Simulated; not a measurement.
# ZrHg3: response to strain

ZrHg3 is deformed so: equal xx and yy strain of -2 %. What stress and forces result, by LAPW, PAW and all-electron datasets made for the crystal?

Computed with an electronic-structure code (DFT PBEsol, scalar-relativistic, unless a step's input says otherwise).

### 1 The structure to begin with

Symmetry: Pm-3m, No. 221, cubic system. The conventional cell has a = 4.365 Å, b = 4.365 Å, c = 4.365 Å, α = 90.00°, β = 90.00°, γ = 90.00°. Zr (site symmetry m-3m) is surrounded by 12 Hg at 3.09 Å. Around Hg (site symmetry 4/mmm) lie 4 Zr at 3.09 Å and 8 Hg at 3.09 Å.

As a file:

```
CELL_PARAMETERS angstrom
4.36520 0.00000 0.00000
0.00000 4.36520 0.00000
0.00000 0.00000 4.36520
ATOMIC_POSITIONS crystal
Zr 0.00000 0.00000 0.00000
Hg 0.00000 0.50000 0.50000
Hg 0.50000 0.00000 0.50000
Hg 0.50000 0.50000 0.00000
```

Atoms are numbered in the order of the input: Zr1, Hg2, Hg3, Hg4.

### 2 After the deformation

Space group Pm-3m before, P4/mmm after.

### 3 LAPW, all electrons

Input file input.yaml:

```yaml
crystal:
  lattice:
    - [4.277896, 0.0, 0.0]
    - [0.0, 4.277896, 0.0]
    - [0.0, 0.0, 4.3652]
  atoms:
    - { symbol: Zr, position: [0.0, 0.0, 0.0] }
    - { symbol: Hg, position: [0.0, 0.5, 0.5] }
    - { symbol: Hg, position: [0.5, 0.0, 0.5] }
    - { symbol: Hg, position: [0.5, 0.5, 0.0] }
kpoints:
  mp_grid: { grid: [8, 8, 8] }
  band_path:
    path:
      - [0.0, 0.0, 0.0]
      - [0.0, 0.5, 0.0]
      - [0.5, 0.5, 0.0]
      - [0.0, 0.0, 0.0]
      - [0.0, 0.0, 0.5]
      - [0.0, 0.5, 0.5]
      - [0.5, 0.5, 0.5]
      - [0.0, 0.0, 0.5]
      - [0.0, 0.5, 0.0]
    npoints: 5
scf:
  occupations: { method: fermi_dirac, width: 0.05 }
hamiltonian:
  xc: pbesol
  pseudopotentials: { kind: all_electron, lapw: { basis_error: 0.0005 } }
output:
  forces: true
  stress: true
  eigenvalues: true
```

On the command line:

```bash
> dft run input.yaml --threads 1 --pin off --max-ram 4096MiB --backend cpu --events-out ev --progress --plain --runs-dir out
```

Standard output (excerpt; [...] marks lines left out):

```text
LAPW: plane waves up to 7.926 Å⁻¹, error target 5.0e-4 eV per atom; small_component_spin mean_spin; Zr in spheres of 1.512 Å, 28 of its electrons in bands, Dirac shells []; Hg in spheres of 1.512 Å, 34 of its electrons in bands, Dirac shells []
[...]
Pseudopotentials: kind: all_electron
Pseudopotential: Zr, LAPW, valence charge 28, Koelling and Harmon's equation, gaussian nucleus
Pseudopotential: Hg, LAPW, valence charge 34, Koelling and Harmon's equation, gaussian nucleus
Functional definition: PBEsol
[...]
Crystal: 4 atoms, lattice volume = 79.885 Å³
Basis set: ecut = 239.32847525770964 eV, 707 PW (Γ), exchange–correlation at level 2
Bands: 78, of which v1, the nominal top of the filled ones, is band 65 counted from 1 (64 counted from 0)
Symmetry: 16 space group operations
Space group: P4/mmm (ITA 123), of the structure as read, at distance tolerance 4.3e-5 Å
k-points: 75 of 512
[...]
SCF iter   1: F=—  HF=-1698927.163570 eV  |F-HF|=—  |Δ(HF+E_count)|=         —  Δρ=2.86e-2  dr2=1.92e0  ethr=1.48e-3  ⟨swp⟩=2.0  Hψ=34973  notcnv=0
[...]
the basis was enlarged: its passes take 319.7 KiB over the memory plan, 1 of 1 planned eigensolver slots
[...]
SCF iter  11: F=-1698925.993839 eV  HF=-1698925.993839 eV  |F-HF|=1.49e-8  |Δ(HF+E_count)|=   1.04e-7  Δρ=9.10e-6  dr2=7.78e-8  ethr=8.84e-10  ⟨swp⟩=2.0  Hψ=17068  notcnv=0
[...]
NSCF: frozen V_eff on 41 k-points
SCF converged after 11 iterations
Free energy (F): -1698925.993839 eV
[...]
E sigma→0 (E₀):  -1698925.978919 eV
Entropy (-TS):   -0.029840 eV (-7.460 meV/atom)
Fermi energy:    21.161745 eV
[...]
--- Forces (eV/Å), atoms counted from 1 ---
  atom   1  Zr     0.00000000    -0.00000000     0.00000000
  atom   2  Hg     0.00000000    -0.00000000     0.00000000
  atom   3  Hg    -0.00000000     0.00000000     0.00000000
  atom   4  Hg    -0.00000000     0.00000000     0.00000000
[...]
--- Stress (GPa, compression-positive) ---
        4.488351       0.000000       0.000000
        0.000000       4.488351       0.000000
        0.000000       0.000000       4.082121
  P = ⅓ Tr σ = 4.3529 GPa (43.529 kbar)
--- Band table (eV; the first three rows and the last of 75) ---
[...]
```

It took 1.8 min on 1 thread of Intel Xeon Platinum 8488C (Sapphire Rapids), shared host; peak memory 1.1 GiB.

Result: pressure 4.35 GPa; no gap.

### 4 PAW on the default files

Input file input.yaml:

```yaml
crystal:
  lattice:
    - [4.277896, 0.0, 0.0]
    - [0.0, 4.277896, 0.0]
    - [0.0, 0.0, 4.3652]
  atoms:
    - { symbol: Zr, position: [0.0, 0.0, 0.0] }
    - { symbol: Hg, position: [0.0, 0.5, 0.5] }
    - { symbol: Hg, position: [0.5, 0.0, 0.5] }
    - { symbol: Hg, position: [0.5, 0.5, 0.0] }
kpoints:
  mp_grid: { grid: [8, 8, 8] }
scf:
  occupations: { method: fermi_dirac, width: 0.05 }
hamiltonian:
  xc: pbesol
  pseudopotentials: { kind: paw }
output:
  forces: true
  stress: true
  eigenvalues: true
  efg: { contact_densities: true }
  write_density: true
  write_potential: true
  elf: true
  volumetric_format: npy
```

On the command line:

```bash
> dft run input.yaml --threads 1 --pin off --max-ram 4096MiB --backend cpu --events-out ev --progress --plain --runs-dir out
```

Standard output:

```text
Zr, Hg: output.efg is read without spin–orbit coupling, which moves field gradients at and beside such atoms by some per cent and up to a factor of two; PAW files take it under magnetization.noncollinear and magnetization.spin_orbit
Engine: dft
Pseudopotentials: kind: paw
Pseudopotential: Zr, paw, valence charge 12, recommended cutoff 420 eV (normal)
Pseudopotential: Hg, paw, valence charge 20, recommended cutoff 420 eV (normal)
[... 1 set-up line as earlier in the session ...]
  exchange = pbesol_x
  correlation = pbesol_c
Crystal: 4 atoms, lattice volume = 79.885 Å³
Basis set: ecut = 420 eV, 1567 PW (Γ), exchange–correlation on 60×60×60 points (8 copies of the dense FFT grid, shifted against one another)
Bands: 44, of which v1, the nominal top of the filled ones, is band 36 counted from 1 (35 counted from 0)
[... 2 set-up lines as earlier in the session ...]
k-points: 75 of 512
Non-local potential: Zr, projectors of the file, l = 0: 3, l = 1: 2, l = 2: 2, l = 3: 2
Non-local potential: Hg, projectors of the file, l = 0: 3, l = 1: 2, l = 2: 2, l = 3: 1
PAW form: soft (Blöchl's): semilocal exchange-correlation on the pseudo side does not see the compensation charge
PAW frozen core: Zr, regenerated for the run's functional, and the local potential with it (the file was generated under x = pbe(κ = 0.804, μ = 0.2195149727645171), c = pbe(β = 0.06672455060314922))
PAW frozen core: Hg, regenerated for the run's functional, and the local potential with it (the file was generated under x = pbe(κ = 0.804, μ = 0.2195149727645171), c = pbe(β = 0.06672455060314922))
PAW one-centre angular grid: Zr, 590 points (default); XC on 64 Gauss nodes
PAW one-centre angular grid: Hg, 590 points (default); XC on 64 Gauss nodes
Initial density: superposition of atomic densities (neutral atoms: chi_scale 0, normalization atom), corrected by the library's trained network
Initial wavefunctions: pseudopotential atomic-orbital guess
Functional: x = pbesol(κ = 0.804, μ = 0.12345679012345678), c = pbesol(β = 0.046)
SCF iter   1: F=—  HF=-45133.459456 eV  |F-HF|=—  |Δ(HF+E_count)|=         —  Δρ=5.84e-3  dr2=5.46e-2  ethr=1.77e-3  ⟨swp⟩=6.0  Hψ=11136  notcnv=0  defer=39
preconditioner: auto → Kerker (q_TF=auto, 2.681 Å⁻¹)  [metal: Δε(μ)=0.001 eV  Ē_g=12.741 eV  σ=0.050 eV  W_gap=0.01  n_scr=26 (ndim 8)  ℏωp=28.2 eV  f_vac=0.000  D(μ)=3.81/eV (n_scr^D=28)]
SCF iter   2: F=—  HF=-45133.450666 eV  |F-HF|=—  |Δ(HF+E_count)|=   8.79e-3  Δρ=2.88e-3  dr2=1.47e-2  ethr=7.58e-5  ⟨swp⟩=2.0  Hψ=4138  notcnv=0  defer=82
SCF iter   3: F=—  HF=-45133.447209 eV  |F-HF|=—  |Δ(HF+E_count)|=   3.46e-3  Δρ=6.40e-4  dr2=7.62e-4  ethr=2.05e-5  ⟨swp⟩=2.1  Hψ=4633  notcnv=0  defer=82
SCF iter   4: F=—  HF=-45133.446980 eV  |F-HF|=—  |Δ(HF+E_count)|=   2.28e-4  Δρ=1.93e-4  dr2=7.55e-5  ethr=1.06e-6  ⟨swp⟩=2.1  Hψ=4784  notcnv=0  defer=82
SCF iter   5: F=—  HF=-45133.446957 eV  |F-HF|=—  |Δ(HF+E_count)|=   2.32e-5  Δρ=6.53e-5  dr2=3.34e-6  ethr=1.05e-7  ⟨swp⟩=2.0  Hψ=4646  notcnv=0  defer=82
SCF iter   6: F=—  HF=-45133.446957 eV  |F-HF|=—  |Δ(HF+E_count)|=   3.94e-7  Δρ=1.70e-5  dr2=2.57e-7  ethr=4.63e-9  ⟨swp⟩=2.0  Hψ=5056  notcnv=0  defer=82
SCF iter   7: F=-45133.446957 eV  HF=-45133.446957 eV  |F-HF|=8.08e-10  |Δ(HF+E_count)|=   1.62e-8  Δρ=4.14e-6  dr2=1.26e-8  ethr=1.39e-10  ⟨swp⟩=11.6  Hψ=19649  notcnv=0
SCF 1 converged in 7 iterations: F = -45133.446957 eV  dr2 = 1.26e-8
SCF converged after 7 iterations
Free energy (F): -45133.446957 eV
Harris-Foulkes:  -45133.446957 eV  (|F-HF|=8.08e-10)
Internal energy: -45133.417121 eV  (E = F + TS)
E sigma→0 (E₀):  -45133.432039 eV
Entropy (-TS):   -0.029836 eV (-7.459 meV/atom)
Fermi energy:    17.870670 eV
--- Per-component energies (eV) ---
  E_band       = -1059.120703
  E_kinetic    = 2149.219712
  E_local      = -7583.155569  (includes V_loc(G=0)·N_el)
  E_nonlocal   = 304.660079
  E_hartree    = 3229.697739
  E_xc         = -822.269693
  E_vxc        = -982.159531  (∫ρ·V_xc dr)
  E_paw        = -32298.497961  (= ΣΔE_a)
  E_vpaw       = -1407.084791  (= ΣTr[D̂ρ^β])
  E_aug_tail   = 0.002667  (compensation charges beyond the density's cutoff)
  E_ewald      = -10114.225770
  E_core_change = 1.151674  (= ΣΔE_core)
  E_smearing   = -0.029836  (= −TS)
  E_closure    = -0.000000  (closes the sum)
  Σ components = -45133.446957   (vs F -45133.446957, Δ=0.00e0)
--- Forces (eV/Å), atoms counted from 1 ---
  atom   1  Zr     0.00000000     0.00000000     0.00000000
  atom   2  Hg     0.00000000    -0.00000000     0.00000000
  atom   3  Hg     0.00000000     0.00000000     0.00000000
  atom   4  Hg     0.00000000     0.00000000     0.00000000
  max |Σ_I F_I| component: 1.32e-28 eV/Å
--- Stress (GPa, compression-positive) ---
        4.483334       0.000000       0.000000
        0.000000       4.483334       0.000000
        0.000000       0.000000       4.077637
  P = ⅓ Tr σ = 4.3481 GPa (43.481 kbar)
--- PAW observables at the nuclei: V_zz in 10²¹ V/m², potentials from the cell's mean, atoms counted from 1 ---
  atom   1  Zr V_zz =    +0.522419   η = 0.0000   by run symmetry: allowed
            electrostatic potential = -5933.090599 V   contact ρ = 489700.522689 e/Å³
  atom   2  Hg V_zz =   +20.356689   η = 0.1476   by run symmetry: allowed
            electrostatic potential = -16798.776165 V   contact ρ = 14111759.808342 e/Å³
  atom   3  Hg V_zz =   +20.356689   η = 0.1476   by run symmetry: allowed
            electrostatic potential = -16798.776165 V   contact ρ = 14111759.808342 e/Å³
  atom   4  Hg V_zz =   +18.709308   η = 0.0000   by run symmetry: allowed
            electrostatic potential = -16798.781133 V   contact ρ = 14111767.082538 e/Å³
--- Band table (eV; the first three rows and the last of 75) ---
  k-point 0: bands = ["-97.3604", "-97.3577", "-97.3559", "-45.7655", "-45.7655", "-45.7597", "-45.7439", "-45.7439", "-45.7397", "-45.7044", "-45.7044", "-45.6974", "-31.2039", "-9.2728", "-9.2570", "-9.2570", "8.0008", "9.2439", "9.3436", "9.3730", "9.3730", "9.4532", "9.4936", "10.7049", "10.7783", "10.7783", "11.4215", "11.4999", "11.9224", "12.1478", "12.1478", "12.2161", "16.9399", "17.1919", "17.6852", "17.9695", "17.9695", "20.1855", "20.1855", "20.2761", "22.3958", "22.4652", "24.5071", "24.6350"]
  k-point 1: bands = ["-97.3603", "-97.3577", "-97.3559", "-45.7647", "-45.7647", "-45.7582", "-45.7440", "-45.7440", "-45.7398", "-45.7050", "-45.7050", "-45.6990", "-31.2037", "-9.2782", "-9.2575", "-9.2575", "8.1499", "9.3141", "9.3735", "9.4430", "9.4430", "9.4997", "9.5790", "10.6692", "10.7975", "10.7975", "11.3612", "11.5018", "11.8610", "11.9931", "11.9931", "12.2162", "15.6651", "17.2328", "17.9226", "17.9226", "18.4853", "20.2531", "20.3164", "20.3164", "21.5420", "22.8462", "24.8217", "24.9420"]
  k-point 2: bands = ["-97.3602", "-97.3577", "-97.3561", "-45.7626", "-45.7626", "-45.7541", "-45.7444", "-45.7444", "-45.7398", "-45.7068", "-45.7068", "-45.7032", "-31.2033", "-9.2910", "-9.2585", "-9.2585", "8.5653", "9.4533", "9.4982", "9.6431", "9.6475", "9.6475", "9.8156", "10.5753", "10.8359", "10.8359", "11.2015", "11.4915", "11.6110", "11.6110", "11.6969", "12.2165", "13.9996", "17.3637", "17.7281", "17.7281", "18.9898", "20.1990", "20.2755", "20.8352", "20.8352", "23.3275", "24.9112", "24.9112"]
  k-point 74: bands = ["-97.3588", "-97.3588", "-97.3563", "-45.7727", "-45.7650", "-45.7650", "-45.7597", "-45.7259", "-45.7239", "-45.7239", "-45.6963", "-45.6937", "-31.2012", "-9.2910", "-9.2817", "-9.2817", "9.1990", "9.1990", "9.1995", "9.4150", "10.2604", "10.2604", "10.3446", "10.8239", "10.8287", "10.8287", "10.9791", "11.0592", "11.9431", "11.9813", "11.9813", "15.1893", "15.3125", "15.3125", "15.4641", "16.4963", "16.5729", "16.5729", "20.2459", "20.2768", "22.1961", "22.1961", "22.3804", "22.8449"]
```

Run time: 12 s. Hardware: 1 thread of Intel Xeon Platinum 8488C (Sapphire Rapids), shared host; peak memory 0.6 GiB.

In short: pressure 4.35 GPa; no gap; Vzz Zr1 0.52 (η = 0.00), Hg2 20.36 (η = 0.15), Hg4 18.71 (η = 0.00) (10²¹ V/m²).

Density in a lattice plane of the grid's cell (edges 4.28 and 4.37 Å, at 0.000 of the third edge), which holds Zr and Hg.

Values in e/Å³, 12 rows by 12 columns:
```
 4.01  3.62  1.53  0.34  0.15  0.12  0.12  0.12  0.15  0.34  1.53  3.62
 2.05  1.47  0.58  0.23  0.18  0.19  0.20  0.19  0.18  0.23  0.58  1.47
 0.40  0.32  0.22  0.22  0.31  0.48  0.60  0.48  0.31  0.22  0.22  0.32
 0.14  0.14  0.18  0.32  0.84  2.36  3.61  2.36  0.84  0.32  0.18  0.14
 0.11  0.12  0.19  0.51  2.47  7.72 11.46  7.72  2.47  0.51  0.19  0.12
 0.10  0.12  0.21  0.66  3.84 11.64 17.45 11.64  3.84  0.66  0.21  0.12
 0.11  0.12  0.19  0.51  2.47  7.72 11.46  7.72  2.47  0.51  0.19  0.12
 0.14  0.14  0.18  0.32  0.84  2.36  3.61  2.36  0.84  0.32  0.18  0.14
 0.40  0.32  0.22  0.22  0.31  0.48  0.60  0.48  0.31  0.22  0.22  0.32
 2.05  1.47  0.58  0.23  0.18  0.19  0.20  0.19  0.18  0.23  0.58  1.47
 4.01  3.62  1.53  0.34  0.15  0.12  0.12  0.12  0.15  0.34  1.53  3.62
 2.67  4.00  2.15  0.44  0.14  0.11  0.10  0.11  0.14  0.44  2.15  4.00
```
Columns run along the first of these edges and rows up along the second, over one cell in 12 and 12 even steps from the bottom left corner. Atoms in the plane (fractional): Zr at (0.00, 0.00), Hg at (0.50, 0.50).

ELF in the same plane.

Values, 12 rows by 12 columns:
```
0.56 0.76 0.68 0.20 0.14 0.25 0.28 0.25 0.14 0.20 0.68 0.76
0.75 0.67 0.34 0.15 0.24 0.29 0.29 0.29 0.24 0.15 0.34 0.67
0.24 0.18 0.15 0.25 0.32 0.31 0.31 0.31 0.32 0.25 0.15 0.18
0.11 0.14 0.25 0.32 0.34 0.42 0.46 0.42 0.34 0.32 0.25 0.14
0.22 0.24 0.29 0.31 0.42 0.52 0.60 0.52 0.42 0.31 0.29 0.24
0.26 0.27 0.28 0.32 0.47 0.61 0.79 0.61 0.47 0.32 0.28 0.27
0.22 0.24 0.29 0.31 0.42 0.52 0.60 0.52 0.42 0.31 0.29 0.24
0.11 0.14 0.25 0.32 0.34 0.42 0.46 0.42 0.34 0.32 0.25 0.14
0.24 0.18 0.15 0.25 0.32 0.31 0.31 0.31 0.32 0.25 0.15 0.18
0.75 0.67 0.34 0.15 0.24 0.29 0.29 0.29 0.24 0.15 0.34 0.67
0.56 0.76 0.68 0.20 0.14 0.25 0.28 0.25 0.14 0.20 0.68 0.76
0.00 0.55 0.75 0.26 0.11 0.22 0.27 0.22 0.11 0.26 0.75 0.55
```
Columns run along the first of these edges and rows up along the second, over one cell in 12 and 12 even steps from the bottom left corner. Atoms in the plane (fractional): Zr at (0.00, 0.00), Hg at (0.50, 0.50).

Both are smooth fields of the valence electrons: close to the nuclei they are not physical.

### 5 All-electron PAW on datasets made for the crystal

input.yaml, as its differences from that of step 4:

```diff
@@ -16,3 +16,3 @@
   xc: pbesol
-  pseudopotentials: { kind: paw }
+  pseudopotentials: { kind: all_electron, datasets: crystal }
 output:
@@ -22,5 +22 @@
   efg: { contact_densities: true }
-  write_density: true
-  write_potential: true
-  elf: true
-  volumetric_format: npy
```

On the command line:

```bash
> dft run input.yaml --threads 1 --pin off --max-ram 4096MiB --backend cpu --events-out ev --progress --plain --runs-dir out
```

Standard output (excerpt; [...] marks lines left out):

```text
[...]
Zr, Hg: output.efg is read without spin–orbit coupling, which moves field gradients at and beside such atoms by some per cent and up to a factor of two; PAW files take it under magnetization.noncollinear and magnetization.spin_orbit
[...]
[... 1 set-up line as earlier in the session ...]
Pseudopotential: Zr, paw, valence charge 12, recommended cutoff 260 eV (normal), Koelling and Harmon's equation, gaussian nucleus
Pseudopotential: Hg, paw, valence charge 20, recommended cutoff 260 eV (normal), Koelling and Harmon's equation, gaussian nucleus
[... 1 set-up line as earlier in the session ...]
[...]
Crystal: 4 atoms, lattice volume = 79.885 Å³
Basis set: ecut = 260 eV, 747 PW (Γ), exchange–correlation on 48×48×48 points (8 copies of the dense FFT grid, shifted against one another)
Bands: 44, of which v1, the nominal top of the filled ones, is band 36 counted from 1 (35 counted from 0)
[...]
--- Stress (GPa, compression-positive) ---
        4.489761       0.000000       0.000000
        0.000000       4.489761       0.000000
        0.000000       0.000000       4.082748
  P = ⅓ Tr σ = 4.3541 GPa (43.541 kbar)
--- PAW observables at the nuclei: V_zz in 10²¹ V/m², potentials from the cell's mean, atoms counted from 1 ---
  atom   1  Zr V_zz =    +0.519707   η = 0.0000   by run symmetry: allowed
            electrostatic potential = -5931.233964 V   contact ρ = 489762.810986 e/Å³
  atom   2  Hg V_zz =   +20.315745   η = 0.1480   by run symmetry: allowed
            electrostatic potential = -16795.669077 V   contact ρ = 14102786.229095 e/Å³
  atom   3  Hg V_zz =   +20.315745   η = 0.1480   by run symmetry: allowed
            electrostatic potential = -16795.669076 V   contact ρ = 14102786.229081 e/Å³
  atom   4  Hg V_zz =   +18.667568   η = 0.0000   by run symmetry: allowed
            electrostatic potential = -16795.673686 V   contact ρ = 14102793.408364 e/Å³
--- Band table (eV; the first three rows and the last of 75) ---
[...]
```

It took 29 s on 1 thread of Intel Xeon Platinum 8488C (Sapphire Rapids), shared host; peak memory 0.9 GiB.

In short: pressure 4.35 GPa; no gap; Vzz Zr1 0.52 (η = 0.00), Hg2 20.32 (η = 0.15), Hg4 18.67 (η = 0.00) (10²¹ V/m²).

### 6 Side by side

Stress (GPa, compression positive):

```csv
method,xx,yy,zz,yz,xz,xy
LAPW,4.49,4.49,4.08,0.00,0.00,0.00
PAW,4.48,4.48,4.08,0.00,0.00,0.00
crystal datasets,4.49,4.49,4.08,0.00,0.00,0.00
```

```
          method  pressure (GPa)  Vzz Zr1 (10²¹ V/m²)  Vzz Hg2 (10²¹ V/m²)  Vzz Hg4 (10²¹ V/m²)  SCF cycles, all passes
            LAPW            4.35                    –                    –                    –                      11
             PAW            4.35                 0.52                20.36                18.71                       7
crystal datasets            4.35                 0.52                20.32                18.67                      11
```

### 7 Outcome

```
                                 quantity                                           value
                                 pressure  LAPW 4.35, PAW 4.35, crystal datasets 4.35 GPa
largest shear or deviatoric stress (LAPW)                                        0.27 GPa
```

The largest part of the stress beyond the pressure is 0.27 GPa in size, in the zz component; the atoms are carried along and not relaxed. No run of the undeformed cell stands beside it, so the pressure holds what the given cell had before the change. PAW: stress within 0.01 GPa of LAPW. Crystal datasets: stress within 0.01 GPa of LAPW. Spin-orbit coupling is left out, though the cell holds Hg; in elements this heavy it can shift bands and gaps by tenths of an eV.
